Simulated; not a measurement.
# LuTlSe2: how the settings move a relaxation, part 2 of 2

Question: which choices in the input matter for LuTlSe2?

Reference level DFT, PBEsol, PAW with the program's default frozen-core files, scalar-relativistic; relaxation of atoms. The steps go on from the part before.

### 4 Changed: preconditioner local_kerker, n_extra_bands 1

The input, input.yaml:

```yaml
crystal:
  lattice:
    - [2.00264633239, 1.15622839909, 7.59522876813]
    - [-2.00264633239, 1.15622839909, 7.59522876813]
    - [0.0, -2.31245679819, 7.59522876813]
  atoms:
    - { symbol: Lu, position: [0.0, 0.0, 0.0] }
    - { symbol: Tl, position: [0.5, 0.5, 0.5] }
    - { symbol: Se, position: [0.734672849655, 0.734672849655, 0.734672849655] }
    - { symbol: Se, position: [0.265327150345, 0.265327150345, 0.265327150345] }
kpoints:
  mp_grid: { grid: [6, 6, 6] }
scf:
  occupations: { method: fixed }
  mixing: { preconditioner: local_kerker }
  n_extra_bands: 1
hamiltonian:
  xc: pbesol
  pseudopotentials: { kind: paw }
relax:
  f_tol: 0.002
  max_steps: 80
output:
  forces: true
  stress: true
```

The run is started by

```
> dft run input.yaml --threads 1 --pin off --max-ram 3072MiB --backend cpu --events-out ev --progress --plain --runs-dir out
```

The program printed:

```text
Warning: output.stress: scf.convergence.dr2_threshold = 4e-9 eV (the default of a walk held to its f_tol) is looser than the 4e-10 eV advised for a printed stress (1e-10 eV for each atom of the cell: 4). What an SCF threshold leaves in a stress goes as its square root, and in the free energy as the threshold itself, and one threshold admits the most on a small cell: of the crystals measured, under no hybrid functional and no lock of the moments, on runs that ended without the residual-converged pass, on stresses that held no estimate of that error, the worst erred by over 100 MPa in a component at 1e-7 eV an atom and by under 5 at 1e-10. Every solve of this run answers to scf.convergence.dr2_threshold, and the tensor of one is reported: a single SCF on the reported geometry and on this run's grids (its basis.xc_grid and basis.ecutrho_ratio typed), with scf.convergence.dr2_threshold at 4e-10 eV or tighter, prints it and tightens no other solve. Else set scf.convergence.dr2_threshold to 4e-10 eV or tighter. The threshold is an SCF's pass mark: one that does not reach it within its budget of iterations ends unconverged, or closes short of it on a stop that the run arms, and scf.convergence.dr2_threshold's page says what that costs each kind of run
basis.fft_grid_basis auto: the FFT boxes are laid along the combinations [[1, 0, -1], [0, 1, -1], [0, 0, 1]] of the cell's own vectors, 4.005, 4.005 and 7.939 Å long. The dense box has 27×27×54 points. Along the cell's own vectors, as sized, it would have 54×54×54, 4.00 times as many. Of the 12 symmetry operations that the crystal satisfies within crystal.symmetry.tolerance (time reversal apart; of a slab, those that keep its plane) the dense box along the cell's own vectors carries 12, and the one as laid loses 8 of those. basis.fft_grid_basis: typed keeps the cell's own vectors: state it where this run's energies or levels are differenced outside the engine with another run's, or held beside a run that keeps those vectors.
scf.n_extra_bands = 1 over 35 filled bands (N_el = 70.0): the run solves 36 bands
Engine: dft
Pseudopotentials: kind: paw
Pseudopotential: Lu, paw, valence charge 25, recommended cutoff 420 eV (normal), Lu.paw
Pseudopotential: Tl, paw, valence charge 13, recommended cutoff 420 eV (normal), Tl.paw
Pseudopotential: Se, paw, valence charge 16, recommended cutoff 420 eV (normal), Se.paw
Functional definition: PBEsol
  exchange = pbesol_x
  correlation = pbesol_c
Crystal: 4 atoms, lattice volume = 105.521 Å³
Basis set: ecut = 420 eV, 2065 PW (Γ), FFT grids on a1−a3, a2−a3, a3, exchange–correlation on 54×54×108 points (8 copies of the dense FFT grid, shifted against one another)
Bands: 36, of which v1, the nominal top of the filled ones, is band 35 counted from 1 (34 counted from 0)
Symmetry: 12 space group operations
Space group: R-3m (ITA 166), of the structure as read, at distance tolerance 4.7e-5 Å
k-points: 32 of 216
Non-local potential: Lu, projectors of the file, l = 0: 3, l = 1: 2, l = 2: 2, l = 3: 3
Non-local potential: Tl, projectors of the file, l = 0: 2, l = 1: 2, l = 2: 2, l = 3: 1
Non-local potential: Se, projectors of the file, l = 0: 2, l = 1: 2, l = 2: 3, l = 3: 1
PAW form: soft (Blöchl's): semilocal exchange-correlation on the pseudo side does not see the compensation charge
PAW frozen core: Lu, regenerated for the run's functional, and the local potential with it (the file was generated under x = pbe(κ = 0.804, μ = 0.2195149727645171), c = pbe(β = 0.06672455060314922))
PAW frozen core: Tl, regenerated for the run's functional, and the local potential with it (the file was generated under x = pbe(κ = 0.804, μ = 0.2195149727645171), c = pbe(β = 0.06672455060314922))
PAW frozen core: Se, regenerated for the run's functional, and the local potential with it (the file was generated under x = pbe(κ = 0.804, μ = 0.2195149727645171), c = pbe(β = 0.06672455060314922))
PAW one-centre angular grid: Lu, 590 points (default); XC on 64 Gauss nodes
PAW one-centre angular grid: Tl, 590 points (default); XC on 64 Gauss nodes
PAW one-centre angular grid: Se, 590 points (default); XC on 64 Gauss nodes
Initial density: superposition of atomic densities (neutral atoms: chi_scale 0, normalization atom), corrected by the library's trained network
Initial wavefunctions: pseudopotential atomic-orbital guess
Functional: x = pbesol(κ = 0.804, μ = 0.12345679012345678), c = pbesol(β = 0.046)
SCF iter   1: F=—  HF=-36760.795886 eV  |F-HF|=—  |Δ(HF+E_count)|=         —  Δρ=2.79e-3  dr2=1.30e-2  ethr=1.77e-3  ⟨swp⟩=5.0  Hψ=4314  notcnv=0
SCF iter   2: F=—  HF=-36760.790019 eV  |F-HF|=—  |Δ(HF+E_count)|=   5.87e-3  Δρ=1.42e-3  dr2=3.06e-3  ethr=1.86e-5  ⟨swp⟩=2.9  Hψ=2688  notcnv=0
SCF iter   3: F=—  HF=-36760.789467 eV  |F-HF|=—  |Δ(HF+E_count)|=   5.51e-4  Δρ=3.80e-4  dr2=1.05e-4  ethr=4.36e-6  ⟨swp⟩=2.5  Hψ=1870  notcnv=0
SCF iter   4: F=—  HF=-36760.789465 eV  |F-HF|=—  |Δ(HF+E_count)|=   2.70e-6  Δρ=2.47e-4  dr2=5.16e-5  ethr=1.50e-7  ⟨swp⟩=3.0  Hψ=3173  notcnv=0
SCF iter   5: F=—  HF=-36760.789409 eV  |F-HF|=—  |Δ(HF+E_count)|=   5.58e-5  Δρ=8.55e-5  dr2=4.06e-6  ethr=7.37e-8  ⟨swp⟩=3.0  Hψ=2496  notcnv=0
SCF iter   6: F=—  HF=-36760.789410 eV  |F-HF|=—  |Δ(HF+E_count)|=   1.56e-6  Δρ=3.57e-5  dr2=8.37e-7  ethr=5.81e-9  ⟨swp⟩=3.1  Hψ=2940  notcnv=0
SCF iter   7: F=-36760.789409 eV  HF=-36760.789410 eV  |F-HF|=1.06e-7  |Δ(HF+E_count)|=   8.85e-7  Δρ=1.00e-5  dr2=7.53e-8  ethr=1.43e-10  ⟨swp⟩=5.7  Hψ=7779  notcnv=0
SCF 1 converged in 7 iterations: F = -36760.789409 eV  dr2 = 7.53e-8
relax step   1: F+E_penalty+E_count = -36760.78940949 eV  Δ(F+E_penalty+E_count) = +0.000e0 eV  max|allowed force component| = 7.560e-2 eV/Å  Δτ_max = 0.0000 Å  (7 SCF iters, dr2 threshold 1.00e-7 eV, accepted)
Initial density: handed on by an earlier stage of this run
Initial wavefunctions: those handed on with the density
iter 1 solved again at ethr=3.99e-6 eV; its pass at ethr=3.10e-3 eV (dr2=2.79e-3 eV) is discarded
SCF iter   1: F=—  HF=-36760.790494 eV  |F-HF|=—  |Δ(HF+E_count)|=         —  Δρ=1.75e-3  dr2=2.83e-3  ethr=3.99e-6  ⟨swp⟩=2.5  Hψ=3884  notcnv=0
SCF iter   2: F=—  HF=-36760.789598 eV  |F-HF|=—  |Δ(HF+E_count)|=   8.96e-4  Δρ=8.63e-4  dr2=5.31e-4  ethr=3.99e-6  ⟨swp⟩=2.2  Hψ=1860  notcnv=0
SCF iter   3: F=—  HF=-36760.789409 eV  |F-HF|=—  |Δ(HF+E_count)|=   1.90e-4  Δρ=9.86e-5  dr2=7.68e-6  ethr=7.58e-7  ⟨swp⟩=2.3  Hψ=2317  notcnv=0
SCF iter   4: F=—  HF=-36760.789420 eV  |F-HF|=—  |Δ(HF+E_count)|=   1.13e-5  Δρ=8.09e-5  dr2=5.33e-6  ethr=1.10e-8  ⟨swp⟩=3.0  Hψ=3294  notcnv=0
SCF iter   5: F=—  HF=-36760.789416 eV  |F-HF|=—  |Δ(HF+E_count)|=   4.39e-6  Δρ=3.20e-5  dr2=1.40e-6  ethr=7.61e-9  ⟨swp⟩=3.0  Hψ=2497  notcnv=0
SCF iter   6: F=-36760.789416 eV  HF=-36760.789416 eV  |F-HF|=7.53e-8  |Δ(HF+E_count)|=   4.40e-7  Δρ=8.36e-6  dr2=1.01e-7  ethr=5.10e-10  ⟨swp⟩=4.4  Hψ=6868  notcnv=0
SCF 2 converged in 6 iterations: F = -36760.789416 eV  dr2 = 1.01e-7
relax step   2: F+E_penalty+E_count = -36760.78941608 eV  Δ(F+E_penalty+E_count) = -6.594e-6 eV  max|allowed force component| = 7.512e-2 eV/Å  Δτ_max = 0.0184 Å  (6 SCF iters, dr2 threshold 3.57e-7 eV, accepted)
SCF iter   1: F=—  HF=-36760.790377 eV  |F-HF|=—  |Δ(HF+E_count)|=         —  Δρ=8.81e-4  dr2=7.17e-4  ethr=1.01e-5  ⟨swp⟩=5.6  Hψ=2323  notcnv=0
SCF iter   2: F=—  HF=-36760.790152 eV  |F-HF|=—  |Δ(HF+E_count)|=   2.25e-4  Δρ=4.33e-4  dr2=1.32e-4  ethr=1.02e-6  ⟨swp⟩=2.1  Hψ=2050  notcnv=0
SCF iter   3: F=—  HF=-36760.790109 eV  |F-HF|=—  |Δ(HF+E_count)|=   4.26e-5  Δρ=7.05e-5  dr2=3.89e-6  ethr=1.89e-7  ⟨swp⟩=2.0  Hψ=2252  notcnv=0
SCF iter   4: F=—  HF=-36760.790106 eV  |F-HF|=—  |Δ(HF+E_count)|=   2.54e-6  Δρ=4.09e-5  dr2=1.43e-6  ethr=5.04e-10  ⟨swp⟩=8.5  Hψ=8597  notcnv=0
SCF iter   5: F=—  HF=-36760.790106 eV  |F-HF|=—  |Δ(HF+E_count)|=   4.14e-8  Δρ=1.83e-5  dr2=3.59e-7  ethr=2.04e-9  ⟨swp⟩=3.0  Hψ=2490  notcnv=0
SCF iter   6: F=-36760.790107 eV  HF=-36760.790107 eV  |F-HF|=1.89e-8  |Δ(HF+E_count)|=   3.12e-7  Δρ=3.60e-6  dr2=1.80e-8  ethr=5.04e-10  ⟨swp⟩=5.6  Hψ=5874  notcnv=0
SCF 3 converged in 6 iterations: F = -36760.790107 eV  dr2 = 1.80e-8
relax step   3: F+E_penalty+E_count = -36760.79010673 eV  Δ(F+E_penalty+E_count) = -6.906e-4 eV  max|allowed force component| = 1.576e-5 eV/Å  Δτ_max = 0.0092 Å  (6 SCF iters, dr2 threshold 3.53e-7 eV, accepted)
iter 1 solved again at ethr=2.57e-11 eV; its pass at ethr=3.10e-3 eV (dr2=1.80e-8 eV) is discarded
SCF iter   1: F=—  HF=-36760.790105 eV  |F-HF|=—  |Δ(HF+E_count)|=         —  Δρ=3.61e-6  dr2=1.80e-8  ethr=2.57e-11  ⟨swp⟩=1.0  Hψ=3317  notcnv=0
SCF iter   2: F=—  HF=-36760.790107 eV  |F-HF|=—  |Δ(HF+E_count)|=   1.98e-6  Δρ=3.01e-6  dr2=5.38e-9  ethr=2.57e-11  ⟨swp⟩=3.0  Hψ=2490  notcnv=0
SCF iter   3: F=-36760.790107 eV  HF=-36760.790107 eV  |F-HF|=1.05e-9  |Δ(HF+E_count)|=  8.08e-10  Δρ=1.60e-6  dr2=2.14e-9  ethr=5.71e-12  ⟨swp⟩=5.9  Hψ=6092  notcnv=0
SCF 4 converged in 3 iterations: F = -36760.790107 eV  dr2 = 2.14e-9
relax step   4: F+E_penalty+E_count = -36760.79010675 eV  Δ(F+E_penalty+E_count) = -1.757e-8 eV  max|allowed force component| = 3.568e-5 eV/Å  Δτ_max = 0.0000 Å  (3 SCF iters, accepted)
SCF converged after 3 iterations
Free energy (F): -36760.790107 eV
Harris-Foulkes:  -36760.790107 eV  (|F-HF|=1.05e-9)
Internal energy: -36760.790107 eV  (E = F + TS)
E sigma→0 (E₀):  -36760.790107 eV
Fermi energy:    10.593413 eV
--- Per-component energies (eV) ---
  E_band       = -772.896725
  E_kinetic    = 991.219155
  E_local      = -14113.595008  (includes V_loc(G=0)·N_el)
  E_nonlocal   = -284.925885
  E_hartree    = 6358.436001
  E_xc         = -654.856524
  E_vxc        = -599.443448  (∫ρ·V_xc dr)
  E_paw        = -21005.376618  (= ΣΔE_a)
  E_vpaw       = 516.980463  (= ΣTr[D̂ρ^β])
  E_aug_tail   = -0.001126  (compensation charges beyond the density's cutoff)
  E_ewald      = -8054.937436
  E_core_change = 3.247334  (= ΣΔE_core)
  E_smearing   = -0.000000  (= −TS)
  E_closure    = 0.000000  (closes the sum)
  Σ components = -36760.790107   (vs F -36760.790107, Δ=0.00e0)
--- Forces (eV/Å), atoms counted from 1 ---
  atom   1  Lu     0.00000000     0.00000000     0.00000000
  atom   2  Tl    -0.00000000    -0.00000000     0.00000000
  atom   3  Se     0.00000000     0.00000000    -0.00003568
  atom   4  Se     0.00000000    -0.00000000     0.00003568
  max |Σ_I F_I| component: 2.31e-18 eV/Å
--- Stress (GPa, compression-positive) ---
        0.738283       0.000000       0.000000
        0.000000       0.738283      -0.000000
        0.000000      -0.000000       0.755681
  P = ⅓ Tr σ = 0.7441 GPa (7.441 kbar)
--- Relaxed structure (4 steps of the walk, 4 accepted, 0 SCFs on fresh bases) ---
  F+E_penalty+E_count = -36760.79010675 eV   max|allowed force component| = 3.568e-5 eV/Å
  atoms:
    - { symbol: Lu, position: [1.712973561037289e-19, 1.712973561037289e-19, 1.7129735610331581e-19] }
    - { symbol: Tl, position: [0.49999999999999994, 0.49999999999999994, 0.49999999999999994] }
    - { symbol: Se, position: [0.7350782090071246, 0.7350782090071246, 0.7350782090071245] }
    - { symbol: Se, position: [0.2649217909928754, 0.2649217909928754, 0.26492179099287533] }
```

Run time: 16 s. Hardware: 1 thread of Intel Xeon Platinum 8488C (Sapphire Rapids), shared host; peak memory 0.51 GiB.

The changed mixing and band count doesn't alter the result here (within 0.5 meV/atom). Cost: 22 SCF cycles against 24.

### 5 Comparison

This closing draws on all 2 parts.

```tsv
run	ending	energy change	pressure (GPa)	gap (eV)	force (eV/Å)	cycles	time
reference	converged	0	0.7	0.81	0.00	24	16 s
1: mp_grid.grid [2, 2, 2], occupations.method fermi_dirac, occupations.width 0.005	converged	+229.6 meV/atom (σ→0)	4.0	0.69	0.00	28	4.9 s
2: preconditioner local_kerker, n_extra_bands 1	converged	0.0 meV/atom	0.7	0.81	0.00	22	16 s
```

**Reading.** Of the variants the dearest is «preconditioner local_kerker, n_extra_bands 1» (16 s), the cheapest «mp_grid.grid [2, 2, 2], occupations.method fermi_dirac, occupations.width 0.005» (4.9 s), on a shared host. The gap of the reference lacks spin-orbit coupling, though the cell holds Lu and Tl.
